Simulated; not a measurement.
# Nb3Ir: one candidate structure, part 3 of 4

Where does Nb3Ir go from the start given, Cu3Au (L1_2) type (Pm-3m, No. 221)?

DFT PBE, scalar-relativistic, plane waves, PAW.

**5. Variant: ecutwfc 300 eV**

Contents of input.yaml:

```yaml
crystal:
  lattice:
    - [4.1102784893, 0.0, 0.0]
    - [0.0, 4.1102784893, 0.0]
    - [0.0, 0.0, 4.1102784893]
  atoms:
    - { symbol: Nb, position: [0.0, 0.5, 0.5] }
    - { symbol: Nb, position: [0.5, 0.0, 0.5] }
    - { symbol: Nb, position: [0.5, 0.5, 0.0] }
    - { symbol: Ir, position: [0.0, 0.0, 0.0] }
basis:
  ecutwfc: "300 eV"
kpoints:
  mp_grid: { grid: [12, 12, 12] }
hamiltonian:
  xc: pbe
scf:
  occupations: { method: gaussian, width: 0.1 }
output:
  forces: true
  eigenvalues: true
  stress: true
relax:
  adjacent_minimum: "off"
  f_tol: 0.01
  max_steps: 80
  cell: { stress_tol: 0.05 }
```

The run is started by

```sh
dft run input.yaml --threads 1 --pin off --max-ram 2560MiB --backend cpu --events-out ev --progress --plain --runs-dir out
```

The log of the run:

```text
Warning: basis.ecutwfc = 300 eV is below the records' recommended 420 eV, and the density's cutoff is lower with it unless basis.ecutrho_ratio is high enough to keep the records' density cutoff: compare with a run at a higher cutoff
Warning: RAYON_NUM_THREADS=1 ignored (pool sized by the plan → 1); use --threads N
The last accepted step is kept in <dir> (removed where the run ends without a failure and the disk answers)
Engine: dft, x86_64-unknown-linux-gnu
Pseudopotentials: kind: paw
Pseudopotential: Nb, paw, valence charge 13, recommended cutoff 420 eV (normal), Nb.paw
Pseudopotential: Ir, paw, valence charge 17, recommended cutoff 420 eV (normal), Ir.paw
Functional definition: PBE
  parameter kappa = 0.804
  parameter beta = 0.06672455060314922
  exchange = pbe_x(kappa = kappa, mu = beta*pi^2/3)
  correlation = pbe_c(beta = beta)
Crystal: 4 atoms, lattice volume = 69.441 Å³
Basis set: ecut = 300 eV, 799 PW (Γ), exchange–correlation on 48×48×48 points (8 copies of the dense FFT grid, shifted against one another)
Bands: 34, of which v1, the nominal top of the filled ones, is band 28 counted from 1 (27 counted from 0)
Symmetry: 48 space group operations
Space group: Pm-3m (ITA 221), of the structure as read, at distance tolerance 4.1e-5 Å
k-points: 84 of 1728
Non-local potential: Nb, projectors of the file, l = 0: 3, l = 1: 2, l = 2: 2, l = 3: 1
Non-local potential: Ir, projectors of the file, l = 0: 3, l = 1: 2, l = 2: 2, l = 3: 1
PAW form: soft (Blöchl's): semilocal exchange-correlation on the pseudo side does not see the compensation charge
PAW one-centre angular grid: Nb, 590 points (default); XC on 64 Gauss nodes
PAW one-centre angular grid: Ir, 590 points (default); XC on 64 Gauss nodes
Initial density: superposition of atomic densities (neutral atoms: chi_scale 0, normalization atom), corrected by the library's trained network
Initial wavefunctions: pseudopotential atomic-orbital guess
Functional: x = pbe(κ = 0.804, μ = 0.2195149727645171), c = pbe(β = 0.06672455060314922)
SCF iter   1: F=—  HF=-25592.375104 eV  |F-HF|=—  |Δ(HF+E_count)|=         —  Δρ=7.75e-3  dr2=2.16e-2  ethr=1.77e-3  ⟨swp⟩=4.2  Hψ=9131  notcnv=0
preconditioner: auto → Kerker (q_TF=auto, 2.632 Å⁻¹)  [metal: Δε(μ)=0.025 eV  Ē_g=4.101 eV  σ=0.100 eV  W_gap=0.14  n_scr=18 (ndim 8)  ℏωp=21.8 eV  f_vac=0.000  D(μ)=4.04/eV (n_scr^D=32)]
SCF iter   2: F=—  HF=-25592.373517 eV  |F-HF|=—  |Δ(HF+E_count)|=   1.59e-3  Δρ=3.86e-3  dr2=4.18e-3  ethr=3.86e-5  ⟨swp⟩=2.0  Hψ=4195  notcnv=0
SCF iter   3: F=—  HF=-25592.372904 eV  |F-HF|=—  |Δ(HF+E_count)|=   6.13e-4  Δρ=5.93e-4  dr2=1.40e-4  ethr=7.46e-6  ⟨swp⟩=2.0  Hψ=5048  notcnv=0
SCF iter   4: F=—  HF=-25592.372900 eV  |F-HF|=—  |Δ(HF+E_count)|=   3.84e-6  Δρ=8.53e-5  dr2=7.61e-6  ethr=2.50e-7  ⟨swp⟩=2.0  Hψ=3558  notcnv=0
SCF iter   5: F=—  HF=-25592.372446 eV  |F-HF|=—  |Δ(HF+E_count)|=   4.55e-4  Δρ=2.09e-5  dr2=2.31e-7  ethr=1.36e-8  ⟨swp⟩=2.0  Hψ=3599  notcnv=0
SCF iter   6: F=-25592.372446 eV  HF=-25592.372446 eV  |F-HF|=3.04e-9  |Δ(HF+E_count)|=   1.55e-8  Δρ=3.61e-6  dr2=8.68e-9  ethr=1.79e-10  ⟨swp⟩=5.3  Hψ=8859  notcnv=0
SCF 1 converged in 6 iterations: F = -25592.372446 eV  dr2 = 8.68e-9
relax step   1: F+E_penalty+E_count = -25592.37244575 eV  Δ(F+E_penalty+E_count) = +0.000e0 eV  max|allowed force component| = 1.838e-28 eV/Å  Δτ_max = 0.0000 Å  P = -1.586 GPa  Ω = 69.441 Å³  (6 SCF iters, dr2 threshold 1.00e-7 eV, accepted)
Crystal: 4 atoms, lattice volume = 67.198 Å³
Basis set: ecut = 300 eV, 751 PW (Γ), exchange–correlation on 48×48×48 points (8 copies of the dense FFT grid, shifted against one another)
Initial density: handed on by an earlier stage of this run
Initial wavefunctions: those handed on with the density
iter 1 solved again at ethr=4.04e-5 eV; its pass at ethr=3.10e-3 eV (dr2=2.26e-2 eV) is discarded
SCF iter   1: F=—  HF=-25592.426881 eV  |F-HF|=—  |Δ(HF+E_count)|=         —  Δρ=4.05e-3  dr2=2.10e-2  ethr=4.04e-5  ⟨swp⟩=1.0  Hψ=13466  notcnv=0
preconditioner: auto → Kerker (q_TF=auto, 2.647 Å⁻¹)  [metal: Δε(μ)=0.011 eV  Ē_g=4.245 eV  σ=0.100 eV  W_gap=0.06  n_scr=18 (ndim 8)  ℏωp=22.2 eV  f_vac=0.000  D(μ)=3.82/eV (n_scr^D=32)]
SCF iter   2: F=—  HF=-25592.425010 eV  |F-HF|=—  |Δ(HF+E_count)|=   1.87e-3  Δρ=1.89e-3  dr2=4.50e-3  ethr=3.75e-5  ⟨swp⟩=1.0  Hψ=2859  notcnv=0
SCF iter   3: F=—  HF=-25592.424497 eV  |F-HF|=—  |Δ(HF+E_count)|=   5.13e-4  Δρ=2.19e-4  dr2=3.75e-5  ethr=8.03e-6  ⟨swp⟩=2.0  Hψ=3402  notcnv=0
SCF iter   4: F=—  HF=-25592.424096 eV  |F-HF|=—  |Δ(HF+E_count)|=   4.01e-4  Δρ=4.79e-5  dr2=2.94e-6  ethr=6.70e-8  ⟨swp⟩=2.5  Hψ=4922  notcnv=0
iter 5 did not close the SCF: its close was put off for the readings that it lacked (scf_convergence_deferred on its scf_iter line)
SCF iter   5: F=-25592.424095 eV  HF=-25592.424096 eV  |F-HF|=1.51e-7  |Δ(HF+E_count)|=   6.78e-7  Δρ=1.42e-5  dr2=1.95e-7  ethr=5.24e-9  ⟨swp⟩=2.0  Hψ=3673  notcnv=0
SCF iter   6: F=-25592.424096 eV  HF=-25592.424096 eV  |F-HF|=2.39e-9  |Δ(HF+E_count)|=   3.49e-8  Δρ=2.40e-6  dr2=4.72e-9  ethr=3.48e-10  ⟨swp⟩=2.1  Hψ=8919  notcnv=0
SCF 2 converged in 6 iterations: F = -25592.424096 eV  dr2 = 4.72e-9
relax step   2: F+E_penalty+E_count = -25592.42409553 eV  Δ(F+E_penalty+E_count) = -5.165e-2 eV  max|allowed force component| = 8.415e-30 eV/Å  Δτ_max = 0.0000 Å  P = +7.164 GPa  Ω = 67.198 Å³  energy of the carried Pulay correction = +8.956e-2 eV  (6 SCF iters, dr2 threshold 4.00e-7 eV, rejected (line search))
Crystal: 4 atoms, lattice volume = 69.023 Å³
iter 1 solved again at ethr=2.61e-5 eV; its pass at ethr=3.10e-3 eV (dr2=1.46e-2 eV) is discarded
SCF iter   1: F=—  HF=-25592.393191 eV  |F-HF|=—  |Δ(HF+E_count)|=         —  Δρ=3.39e-3  dr2=1.55e-2  ethr=2.61e-5  ⟨swp⟩=1.0  Hψ=13475  notcnv=0
preconditioner: auto → Kerker (q_TF=auto, 2.635 Å⁻¹)  [metal: Δε(μ)=0.034 eV  Ē_g=4.153 eV  σ=0.100 eV  W_gap=0.19  n_scr=18 (ndim 8)  ℏωp=21.9 eV  f_vac=0.000  D(μ)=3.99/eV (n_scr^D=32)]
SCF iter   2: F=—  HF=-25592.391831 eV  |F-HF|=—  |Δ(HF+E_count)|=   1.36e-3  Δρ=1.56e-3  dr2=3.24e-3  ethr=2.61e-5  ⟨swp⟩=1.1  Hψ=2867  notcnv=0
SCF iter   3: F=—  HF=-25592.391463 eV  |F-HF|=—  |Δ(HF+E_count)|=   3.68e-4  Δρ=1.82e-4  dr2=2.71e-5  ethr=5.78e-6  ⟨swp⟩=2.0  Hψ=3365  notcnv=0
SCF iter   4: F=—  HF=-25592.391012 eV  |F-HF|=—  |Δ(HF+E_count)|=   4.51e-4  Δρ=3.81e-5  dr2=1.88e-6  ethr=4.84e-8  ⟨swp⟩=2.2  Hψ=4868  notcnv=0
SCF iter   5: F=—  HF=-25592.391012 eV  |F-HF|=—  |Δ(HF+E_count)|=   7.44e-7  Δρ=9.02e-6  dr2=8.01e-8  ethr=3.35e-9  ⟨swp⟩=2.2  Hψ=3865  notcnv=0
SCF iter   6: F=—  HF=-25592.391012 eV  |F-HF|=—  |Δ(HF+E_count)|=   1.49e-8  Δρ=1.87e-6  dr2=2.79e-9  ethr=1.43e-10  ⟨swp⟩=2.0  Hψ=3693  notcnv=0
SCF iter   7: F=—  HF=-25592.391012 eV  |F-HF|=—  |Δ(HF+E_count)|=  3.02e-10  Δρ=4.58e-7  dr2=1.21e-10  ethr=4.99e-12  ⟨swp⟩=2.2  Hψ=3902  notcnv=0
SCF iter   8: F=-25592.391012 eV  HF=-25592.391012 eV  |F-HF|=3.64e-12  |Δ(HF+E_count)|=  7.28e-12  Δρ=6.55e-8  dr2=2.73e-12  ethr=1.00e-12  ⟨swp⟩=4.0  Hψ=8279  notcnv=0
SCF 3 converged in 8 iterations: F = -25592.391012 eV  dr2 = 2.73e-12
relax step   3: F+E_penalty+E_count = -25592.39101231 eV  Δ(F+E_penalty+E_count) = -1.857e-2 eV  max|allowed force component| = 7.428e-30 eV/Å  Δτ_max = 0.0000 Å  P = -0.029 GPa  Ω = 69.023 Å³  energy of the carried Pulay correction = +1.645e-2 eV  (8 SCF iters, accepted)
[... 11 lines left out ...]
relax step   4: F+E_penalty+E_count = -25592.37467571 eV  Δ(F+E_penalty+E_count) = +1.634e-2 eV  max|allowed force component| = 6.048e-30 eV/Å  Δτ_max = 0.0000 Å  P = -0.368 GPa  Ω = 69.023 Å³  stress off target by 3.68e-1 GPa  SCF on the basis re-selected at this cell (its energy is not comparable with the rows above)  (6 SCF iters)
[... 14 lines left out ...]
relax step   5: F+E_penalty+E_count = -25592.37865309 eV  Δ(F+E_penalty+E_count) = -3.977e-3 eV  max|allowed force component| = 1.341e-29 eV/Å  Δτ_max = 0.0000 Å  P = -0.035 GPa  Ω = 68.925 Å³  energy of the carried Pulay correction = +3.854e-3 eV  (6 SCF iters, dr2 threshold 3.38e-7 eV, accepted)
[... 16 lines left out ...]
relax step   6: F+E_penalty+E_count = -25592.37530550 eV  Δ(F+E_penalty+E_count) = +3.348e-3 eV  max|allowed force component| = 6.600e-29 eV/Å  Δτ_max = 0.0000 Å  P = -0.075 GPa  Ω = 68.925 Å³  stress off target by 7.45e-2 GPa  SCF on the basis re-selected at this cell (its energy is not comparable with the rows above)  (9 SCF iters)
[... 14 lines left out ...]
relax step   7: F+E_penalty+E_count = -25592.37617412 eV  Δ(F+E_penalty+E_count) = -8.686e-4 eV  max|allowed force component| = 5.943e-29 eV/Å  Δτ_max = 0.0000 Å  P = -0.004 GPa  Ω = 68.903 Å³  energy of the carried Pulay correction = +8.632e-4 eV  (6 SCF iters, dr2 threshold 1.39e-8 eV, accepted)
iter 1 solved again at ethr=5.22e-8 eV; its pass at ethr=3.10e-3 eV (dr2=2.93e-5 eV) is discarded
SCF iter   1: F=—  HF=-25592.376618 eV  |F-HF|=—  |Δ(HF+E_count)|=         —  Δρ=2.14e-6  dr2=9.29e-10  ethr=5.22e-8  ⟨swp⟩=3.0  Hψ=16209  notcnv=0
eigensolver tolerance schedule: the retry pair's looser diagonalisation over-reported the residual by 31500.32 of it (diagonalisation noise at 1.13 of the residual, at the tolerance the schedule requests for it); recorded, not acted on — ethr = c·dr2/N_el stays at c = 1.0e-1
SCF iter   2: F=—  HF=-25592.376174 eV  |F-HF|=—  |Δ(HF+E_count)|=   4.44e-4  Δρ=8.87e-7  dr2=1.44e-10  ethr=1.66e-12  ⟨swp⟩=3.0  Hψ=7442  notcnv=0
SCF iter   3: F=—  HF=-25592.376174 eV  |F-HF|=—  |Δ(HF+E_count)|=  5.46e-11  Δρ=6.20e-7  dr2=7.16e-11  ethr=1.00e-12  ⟨swp⟩=1.0  Hψ=2856  notcnv=0
iter 4 did not close the SCF: its close was put off for the readings that it lacked (scf_convergence_deferred on its scf_iter line)
SCF iter   4: F=-25592.376174 eV  HF=-25592.376174 eV  |F-HF|=1.82e-11  |Δ(HF+E_count)|=  2.55e-11  Δρ=3.77e-7  dr2=2.88e-11  ethr=1.00e-12  ⟨swp⟩=1.0  Hψ=2856  notcnv=0
iter 5 did not close the SCF: its close was put off for the readings that it lacked (scf_convergence_deferred on its scf_iter line)
SCF iter   5: F=-25592.376174 eV  HF=-25592.376174 eV  |F-HF|=2.18e-11  |Δ(HF+E_count)|=    0.00e0  Δρ=2.77e-7  dr2=1.58e-11  ethr=1.00e-12  ⟨swp⟩=1.0  Hψ=2856  notcnv=0
iter 6 did not close the SCF: its close was put off for the readings that it lacked (scf_convergence_deferred on its scf_iter line)
SCF iter   6: F=-25592.376174 eV  HF=-25592.376174 eV  |F-HF|=7.28e-12  |Δ(HF+E_count)|=  1.82e-11  Δρ=1.68e-7  dr2=5.82e-12  ethr=1.00e-12  ⟨swp⟩=1.0  Hψ=2856  notcnv=0
iter 7 did not close the SCF: its close was put off for the readings that it lacked (scf_convergence_deferred on its scf_iter line)
SCF iter   7: F=-25592.376174 eV  HF=-25592.376174 eV  |F-HF|=3.64e-12  |Δ(HF+E_count)|=  3.64e-12  Δρ=1.18e-7  dr2=2.86e-12  ethr=1.00e-12  ⟨swp⟩=1.0  Hψ=2856  notcnv=0
SCF iter   8: F=-25592.376174 eV  HF=-25592.376174 eV  |F-HF|=3.64e-12  |Δ(HF+E_count)|=    0.00e0  Δρ=6.38e-8  dr2=8.42e-13  ethr=1.00e-12  ⟨swp⟩=1.0  Hψ=6048  notcnv=0
SCF 8 converged in 8 iterations: F = -25592.376174 eV  dr2 = 8.42e-13
relax step   8: F+E_penalty+E_count = -25592.37617412 eV  Δ(F+E_penalty+E_count) = -7.276e-12 eV  max|allowed force component| = 4.549e-29 eV/Å  Δτ_max = 0.0000 Å  P = -0.007 GPa  Ω = 68.903 Å³  stress off target by 6.83e-3 GPa  SCF on the basis re-selected at this cell (its energy is not comparable with the rows above)  (8 SCF iters)
basis re-selected at this cell: Δ(F+E_penalty+E_count) = -7.276e-12 eV, ΔP = -0.003 GPa vs the last step (what re-selecting the basis moved, of the pressure what is left beyond the Pulay correction that the steps carried, after the strain that the cell walked since its last selection, with what the two solves' SCF thresholds leave and, on support functions, any second-order correction that the steps lacked; it is no measure of the basis error at this ecutwfc). This SCF's stress stands 6.83e-3 GPa from its target on what of the cell is left free (relax.cell.stress_tol is 5.00e-2 GPa) and its largest allowed force component is 4.55e-29 eV/Å (relax.f_tol is 1.00e-2 eV/Å): within both
SCF converged after 8 iterations
Free energy (F): -25592.376174 eV
Harris-Foulkes:  -25592.376174 eV  (|F-HF|=3.64e-12)
Internal energy: -25592.356207 eV  (E = F + TS)
E sigma→0 (E₀):  -25592.366191 eV
Entropy (-TS):   -0.019967 eV (-4.992 meV/atom)
Fermi energy:    19.264795 eV
--- Per-component energies (eV) ---
  E_band       = -336.605215
  E_kinetic    = 1807.073494
  E_local      = -3382.242487  (includes V_loc(G=0)·N_el)
  E_nonlocal   = 429.412106
  E_hartree    = 1151.138622
  E_xc         = -795.167890
  E_vxc        = -939.693641  (∫ρ·V_xc dr)
  E_paw        = -18442.312952  (= ΣΔE_a)
  E_vpaw       = -553.432512  (= ΣTr[D̂ρ^β])
  E_aug_tail   = 0.000596  (compensation charges beyond the density's cutoff)
  E_ewald      = -6360.257696
  E_smearing   = -0.019967  (= −TS)
  E_closure    = 0.000000  (closes the sum)
  Σ components = -25592.376174   (vs F -25592.376174, Δ=0.00e0)
--- Forces (eV/Å), atoms counted from 1 ---
  atom   1  Nb    -0.00000000     0.00000000     0.00000000
  atom   2  Nb     0.00000000     0.00000000     0.00000000
  atom   3  Nb    -0.00000000    -0.00000000    -0.00000000
  atom   4  Ir     0.00000000     0.00000000    -0.00000000
  max |Σ_I F_I| component: 3.42e-29 eV/Å
--- Stress (GPa, compression-positive) ---
       -0.006827      -0.000000       0.000000
       -0.000000      -0.006827      -0.000000
        0.000000      -0.000000      -0.006827
  P = ⅓ Tr σ = -0.0068 GPa (-0.068 kbar)
--- Band table (eV; the first three rows and the last of 84) ---
  k-point 0: bands = ["-72.6332", "-35.4709", "-35.2017", "-35.2017", "-29.4502", "-29.4502", "-29.4502", "-11.9308", "-11.9308", "-11.9308", "-11.2977", "-11.2977", "-11.2977", "-10.9157", "-10.9157", "-10.9157", "12.0160", "14.2959", "14.2959", "14.5485", "14.9590", "14.9590", "14.9590", "18.4724", "18.4724", "18.4724", "20.6557", "20.6557", "22.7569", "22.7569", "22.7569", "23.2145", "23.2145", "23.2145"]
  k-point 1: bands = ["-72.6332", "-35.4670", "-35.2059", "-35.2018", "-29.4514", "-29.4514", "-29.4504", "-11.9218", "-11.9218", "-11.9165", "-11.3017", "-11.3017", "-11.3001", "-10.9359", "-10.9232", "-10.9232", "12.1067", "14.3540", "14.3596", "14.6215", "14.9950", "15.0227", "15.0227", "18.3987", "18.5158", "18.5158", "20.5273", "20.6748", "22.0176", "22.0176", "22.4622", "23.1989", "23.3174", "23.4189"]
  k-point 2: bands = ["-72.6332", "-35.4557", "-35.2180", "-35.2015", "-29.4514", "-29.4508", "-29.4508", "-11.8946", "-11.8946", "-11.8744", "-11.3132", "-11.3132", "-11.3055", "-10.9955", "-10.9440", "-10.9440", "12.3721", "14.5114", "14.5426", "14.8378", "15.1045", "15.2115", "15.2115", "18.1928", "18.6332", "18.6332", "20.1298", "20.7317", "21.0896", "21.0896", "21.7927", "22.8770", "23.1719", "23.2688"]
  k-point 83: bands = ["-72.6332", "-35.2900", "-35.2900", "-35.2900", "-29.4562", "-29.4562", "-29.4562", "-12.2834", "-11.8478", "-11.8478", "-11.8478", "-10.9556", "-10.9556", "-10.9556", "-10.9416", "-10.9416", "13.8381", "14.6664", "14.6664", "14.6664", "17.0928", "17.0928", "18.2076", "18.2076", "18.2076", "19.1620", "19.1620", "19.1620", "20.3306", "20.3306", "20.3306", "21.0965", "22.8471", "22.8471"]
--- Relaxed structure (5 steps of the walk, 4 accepted, 3 SCFs on fresh bases) ---
  F+E_penalty+E_count = -25592.37617412 eV   max|allowed force component| = 4.549e-29 eV/Å   (the final SCF, on the basis selected at the relaxed cell)
  cell:  # Å, volume = 68.9031 Å³
    - [4.099645228116501, -2.9691419975969883e-34, -1.1234591342258872e-34]
    - [-2.929018457088921e-34, 4.099645228116501, 0.0]
    - [1.6049416203226962e-35, 0.0, 4.099645228116501]
  atoms:
    - { symbol: Nb, position: [1.0129143469630775e-46, 0.49999999999999994, 0.49999999999999994] }
    - { symbol: Nb, position: [0.49999999999999994, -2.4584089803428016e-47, 0.49999999999999994] }
    - { symbol: Nb, position: [0.49999999999999994, 0.49999999999999994, -2.555163062848139e-48] }
    - { symbol: Ir, position: [-1.9390688763589526e-46, 3.8287523957295103e-48, -7.879461452081024e-48] }
```

Wall time 64 s (1 thread of Intel Xeon Platinum 8259CL at 2.50GHz (Skylake/Cascade Lake), shared host); peak memory 0.45 GiB.

```csv
run,ending,energy change,pressure (GPa),gap (eV),force (eV/Å),cycles,time
step 4,converged,0,0.0,0.00,0.00,-,59 s
variant,converged,+69.8 meV/atom,0.0,0.00,0.00,-,64 s
```

Changing the cutoff moves the energy by +69.8 meV/atom, and the final volume goes from 69.02 to 68.90 Å³. The lower cutoff gives the higher energy: the smaller basis describes the state less well. The log warns that the cutoff is under what these potentials recommend, so the shift is basis error. The variant is not converged in its settings.

**6. Reference for the rattle test (candidate A)**

Contents of input.yaml:

```yaml
crystal:
  lattice:
    - [0.0, 4.1019148471, 0.0]
    - [0.0, 0.0, 4.1019148471]
    - [8.2038296941, 0.0, 0.0]
  atoms:
    - { symbol: Nb, position: [0.5, 0.5, 0.5] }
    - { symbol: Nb, position: [0.5, 0.5, 0.0] }
    - { symbol: Nb, position: [0.0, 0.5, 0.25] }
    - { symbol: Nb, position: [0.0, 0.5, 0.75] }
    - { symbol: Nb, position: [0.5, 0.0, 0.25] }
    - { symbol: Nb, position: [0.5, 0.0, 0.75] }
    - { symbol: Ir, position: [0.0, 1.0, 0.5] }
    - { symbol: Ir, position: [0.0, 0.0, 0.0] }
basis:
  ecutwfc: 420
kpoints:
  mp_grid: { grid: [6, 6, 4] }
hamiltonian:
  xc: pbe
scf:
  occupations: { method: gaussian, width: 0.1 }
output:
  forces: true
  stress: true
  eigenvalues: true
```

The run is started by

```sh
dft run input.yaml --threads 1 --pin off --max-ram 2560MiB --backend cpu --events-out ev --progress --plain --runs-dir out
```

The log of the run, cut to the lines that bear on the results:

```text
Warning: RAYON_NUM_THREADS=1 ignored (pool sized by the plan → 1); use --threads N
[...]
[... 4 set-up lines as earlier in the session ...]
[...]
Crystal: 8 atoms, lattice volume = 138.035 Å³
[...]
  atom   5  Nb     0.00000000     0.00000000     0.00000000
  atom   6  Nb     0.00000000     0.00000000     0.00000000
  atom   7  Ir    -0.00000000     0.00000000     0.00000000
  atom   8  Ir     0.00000000    -0.00000000     0.00000000
[...]
--- Stress (GPa, compression-positive) ---
       -0.222304       0.000000       0.000000
        0.000000      -0.298783      -0.000000
        0.000000      -0.000000      -0.298783
  P = ⅓ Tr σ = -0.2733 GPa (-2.733 kbar)
--- Band table (eV; the first three rows and the last of 30) ---
[...]
```

Run time: 25 s. Hardware: 1 thread of Intel Xeon Platinum 8259CL at 2.50GHz (Skylake/Cascade Lake), shared host; peak memory 0.57 GiB.

The cell is 2 times the relaxed one, so that distortions of longer period can show.

(Part 3 of 4 ends here.)
